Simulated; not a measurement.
# Sb: response to strain

Sb is deformed so: equal xx and yy strain of -1 %. What stress and forces result, by LAPW, PAW and all-electron datasets made for the crystal?

Program: an electronic-structure code. Level of theory: DFT PBE, scalar-relativistic. These are calculated values, not measurements.

**1. The system as given**

Symmetry: Fm-3m, No. 225, cubic system. The conventional cell has a = 4.610 Å, b = 4.610 Å, c = 4.610 Å, α = 90.00°, β = 90.00°, γ = 90.00°. Sb (site symmetry m-3m) is surrounded by 12 Sb at 3.26 Å.

Coordinates:

```
Sb
1.0
     0.00000    2.30500    2.30500
     2.30500    0.00000    2.30500
     2.30500    2.30500    0.00000
Sb
1
Direct
  0.00000 0.00000 0.00000
```

**2. After the deformation**

Space group Fm-3m before, I4/mmm after.

**3. All-electron LAPW**

input.yaml reads:

```yaml
crystal:
  lattice:
    - [0.0, 2.28195, 2.305]
    - [2.28195, 0.0, 2.305]
    - [2.28195, 2.28195, 0.0]
  atoms:
    - { symbol: Sb, position: [0.0, 0.0, 0.0] }
kpoints:
  mp_grid: { grid: [12, 12, 12] }
  band_path:
    path:
      - [0.0, 0.0, 0.0]
      - [0.0, 0.5, 0.5]
      - [0.25, 0.75, 0.5]
      - [0.0, 0.5, 0.0]
      - [0.0, 0.0, 0.0]
      - [0.5, 0.5, 0.0]
      - [0.3725125, 0.6274875, 0.0]
      - [-0.3725125, 0.3725125, 0.0]
      - [0.0, 0.0, 0.0]
    npoints: 5
scf:
  occupations: { method: fermi_dirac, width: 0.05 }
hamiltonian:
  xc: pbe
  pseudopotentials: { kind: all_electron, lapw: { basis_error: 0.001 } }
output:
  forces: true
  stress: true
  eigenvalues: true
```

Command:

```
$ dft run input.yaml --threads 1 --pin off --max-ram 3072MiB --backend cpu --events-out ev --progress --plain --runs-dir out
```

Output, shortened:

```text
LAPW: plane waves up to 6.754 Å⁻¹, error target 1.0e-3 eV per atom; small_component_spin mean_spin; Sb in spheres of 1.614 Å, 23 of its electrons in bands, Dirac shells []
[...]
Pseudopotentials: kind: all_electron
Pseudopotential: Sb, LAPW, valence charge 23, Koelling and Harmon's equation, gaussian nucleus
Functional definition: PBE
[...]
Crystal: 1 atoms, lattice volume = 24.006 Å³
Basis set: ecut = 173.7726839730046 eV, 137 PW (Γ), exchange–correlation at level 2
Bands: 16, of which v1, the nominal top of the filled ones, is band 12 counted from 1 (11 counted from 0)
Symmetry: 16 space group operations
Space group: I4/mmm (ITA 139), of the structure as read, at distance tolerance 2.9e-5 Å
k-points: 163 of 1728
[...]
SCF iter   1: F=—  HF=-176367.774222 eV  |F-HF|=—  |Δ(HF+E_count)|=         —  Δρ=4.50e-3  dr2=2.92e-3  ethr=1.25e-5  ⟨swp⟩=4.0  Hψ=19254  notcnv=0
[...]
SCF iter   5: F=-176367.766564 eV  HF=-176367.766564 eV  |F-HF|=2.77e-8  |Δ(HF+E_count)|=   2.91e-6  Δρ=9.81e-6  dr2=1.86e-8  ethr=3.38e-8  ⟨swp⟩=2.0  Hψ=7309  notcnv=0
[...]
NSCF: frozen V_eff on 41 k-points
SCF converged after 5 iterations
Free energy (F): -176367.766564 eV
[...]
E sigma→0 (E₀):  -176367.763593 eV
Entropy (-TS):   -0.005941 eV (-5.941 meV/atom)
Fermi energy:    17.020754 eV
[...]
--- Forces (eV/Å), atoms counted from 1 ---
  atom   1  Sb     0.00000000     0.00000000    -0.00000000
[...]
--- Stress (GPa, compression-positive) ---
       10.728178       0.000000       0.000000
        0.000000      10.728178       0.000000
        0.000000       0.000000      10.661185
  P = ⅓ Tr σ = 10.7058 GPa (107.058 kbar)
--- Band table (eV; the first three rows and the last of 163) ---
  k-point 0: bands = ["-127.6170", "-80.5895", "-80.5882", "-80.5882", "-12.4627", "-12.4580", "-12.4580", "-12.4047", "-12.3986", "3.0641", "23.1480", "23.1480", "23.1591", "27.0831", "27.9333", "27.9988"]
[...]
```

It took 9.8 s on 1 thread of Arm Neoverse V2, shared host; peak memory 0.31 GiB.

This run gives: pressure 10.71 GPa; no gap.

**4. PAW on the default files**

input.yaml reads:

```yaml
crystal:
  lattice:
    - [0.0, 2.28195, 2.305]
    - [2.28195, 0.0, 2.305]
    - [2.28195, 2.28195, 0.0]
  atoms:
    - { symbol: Sb, position: [0.0, 0.0, 0.0] }
kpoints:
  mp_grid: { grid: [12, 12, 12] }
scf:
  occupations: { method: fermi_dirac, width: 0.05 }
hamiltonian:
  xc: pbe
  pseudopotentials: { kind: paw }
output:
  forces: true
  stress: true
  eigenvalues: true
  efg: { contact_densities: true }
```

Command:

```
$ dft run input.yaml --threads 1 --pin off --max-ram 3072MiB --backend cpu --events-out ev --progress --plain --runs-dir out
```

Output, shortened:

```text
Sb: output.efg is read without spin–orbit coupling, which moves field gradients at and beside such atoms by some per cent and up to a factor of two; PAW files take it under magnetization.noncollinear and magnetization.spin_orbit
[...]
Pseudopotentials: kind: paw
Pseudopotential: Sb, paw, valence charge 15, recommended cutoff 420 eV (normal)
Functional definition: PBE
[...]
Crystal: 1 atoms, lattice volume = 24.006 Å³
Basis set: ecut = 420 eV, 475 PW (Γ), exchange–correlation on 48×48×48 points (8 copies of the dense FFT grid, shifted against one another)
Bands: 12, of which v1, the nominal top of the filled ones, is band 8 counted from 1 (7 counted from 0)
Symmetry: 16 space group operations
Space group: I4/mmm (ITA 139), of the structure as read, at distance tolerance 2.9e-5 Å
k-points: 163 of 1728
[...]
SCF converged after 6 iterations
Free energy (F): -6484.064073 eV
[...]
E sigma→0 (E₀):  -6484.061093 eV
Entropy (-TS):   -0.005961 eV (-5.961 meV/atom)
Fermi energy:    13.707107 eV
[...]
--- Forces (eV/Å), atoms counted from 1 ---
  atom   1  Sb    -0.00000000     0.00000000    -0.00000000
[...]
--- Stress (GPa, compression-positive) ---
       10.721312       0.000000       0.000000
        0.000000      10.721312       0.000000
        0.000000       0.000000      10.661373
  P = ⅓ Tr σ = 10.7013 GPa (107.013 kbar)
--- PAW observables at the nuclei: V_zz in 10²¹ V/m², potentials from the cell's mean, atoms counted from 1 ---
  atom   1  Sb V_zz =    +0.302720   η = 0.0000   by run symmetry: allowed
            electrostatic potential = -8414.023356 V   contact ρ = 1350146.611293 e/Å³
--- Band table (eV; the first three rows and the last of 163) ---
  k-point 0: bands = ["-15.7676", "-15.7630", "-15.7630", "-15.7097", "-15.7034", "-0.2519", "19.8379", "19.8379", "19.8489", "23.7751", "24.6024", "24.6679"]
[...]
```

Wall time 3.2 s (1 thread of Arm Neoverse V2, shared host); peak memory 0.36 GiB.

In short: pressure 10.70 GPa; no gap; Vzz Sb 0.30 (η = 0.00) (10²¹ V/m²).

**5. All-electron PAW on datasets made for the crystal**

input.yaml: that of step 4 with these lines changed.

```diff
@@ -13,3 +13,3 @@
   xc: pbe
-  pseudopotentials: { kind: paw }
+  pseudopotentials: { kind: all_electron, datasets: crystal }
 output:
```

Command:

```
$ dft run input.yaml --threads 1 --pin off --max-ram 3072MiB --backend cpu --events-out ev --progress --plain --runs-dir out
```

Output, shortened:

```text
[...]
Sb: output.efg is read without spin–orbit coupling, which moves field gradients at and beside such atoms by some per cent and up to a factor of two; PAW files take it under magnetization.noncollinear and magnetization.spin_orbit
[...]
Pseudopotentials: kind: all_electron
Pseudopotential: Sb, paw, valence charge 15, recommended cutoff 180 eV (normal), Koelling and Harmon's equation, gaussian nucleus
Functional definition: PBE
[...]
Crystal: 1 atoms, lattice volume = 24.006 Å³
Basis set: ecut = 180 eV, 137 PW (Γ), exchange–correlation on 30×30×30 points (8 copies of the dense FFT grid, shifted against one another)
Bands: 7, of which v1, the nominal top of the filled ones, is band 3 counted from 1 (2 counted from 0)
Symmetry: 16 space group operations
Space group: I4/mmm (ITA 139), of the structure as read, at distance tolerance 2.9e-5 Å
k-points: 163 of 1728
[...]
Fermi energy:    17.020780 eV
[...]
  The terms above E_closure are by the made datasets' own strengths, without shells solved beside the bands.
--- Forces (eV/Å), atoms counted from 1 ---
  atom   1  Sb    -0.00000000     0.00000000     0.00000000
[...]
--- Stress (GPa, compression-positive) ---
       10.728059       0.000000       0.000000
        0.000000      10.728059       0.000000
        0.000000       0.000000      10.661139
  P = ⅓ Tr σ = 10.7058 GPa (107.058 kbar)
  It holds what live shells' own plane waves past their cutoff add
--- PAW observables at the nuclei: V_zz in 10²¹ V/m², potentials from the cell's mean, atoms counted from 1 ---
  atom   1  Sb V_zz =    +0.309714   η = 0.0000   by run symmetry: allowed
            electrostatic potential = -8413.958298 V   contact ρ = 1350031.588395 e/Å³
--- Band table (eV; the first three rows and the last of 163) ---
  k-point 0: bands = ["3.0641", "23.1480", "23.1480", "23.1592", "27.0830"]
[...]
```

Wall time 4.9 s (1 thread of Arm Neoverse V2, shared host); peak memory 0.36 GiB.

Read from it: pressure 10.71 GPa; no gap; Vzz Sb 0.31 (η = 0.00) (10²¹ V/m²).

**6. Side by side**

Stress (GPa, compression positive):

```tsv
method	xx	yy	zz	yz	xz	xy
LAPW	10.73	10.73	10.66	0.00	0.00	0.00
PAW	10.72	10.72	10.66	0.00	0.00	0.00
crystal datasets	10.73	10.73	10.66	0.00	0.00	0.00
```

```
          method  pressure (GPa)  Vzz Sb (10²¹ V/m²)  SCF cycles, all passes
            LAPW           10.71                   –                       5
             PAW           10.70                0.30                       6
crystal datasets           10.71                0.31                       6
```

**7. Outcome**

```
                                 quantity                                              value
                                 pressure  LAPW 10.71, PAW 10.70, crystal datasets 10.71 GPa
largest shear or deviatoric stress (LAPW)                                           0.04 GPa
```

The largest part of the stress beyond the pressure is 0.04 GPa in size, in the zz component. No run of the undeformed cell stands beside it, so the pressure holds what the given cell had before the change. PAW: stress within 0.01 GPa of LAPW. Crystal datasets: stress within 0.01 GPa of LAPW. Spin-orbit coupling is left out, though the cell holds Sb; in elements this heavy it can shift bands and gaps by tenths of an eV.
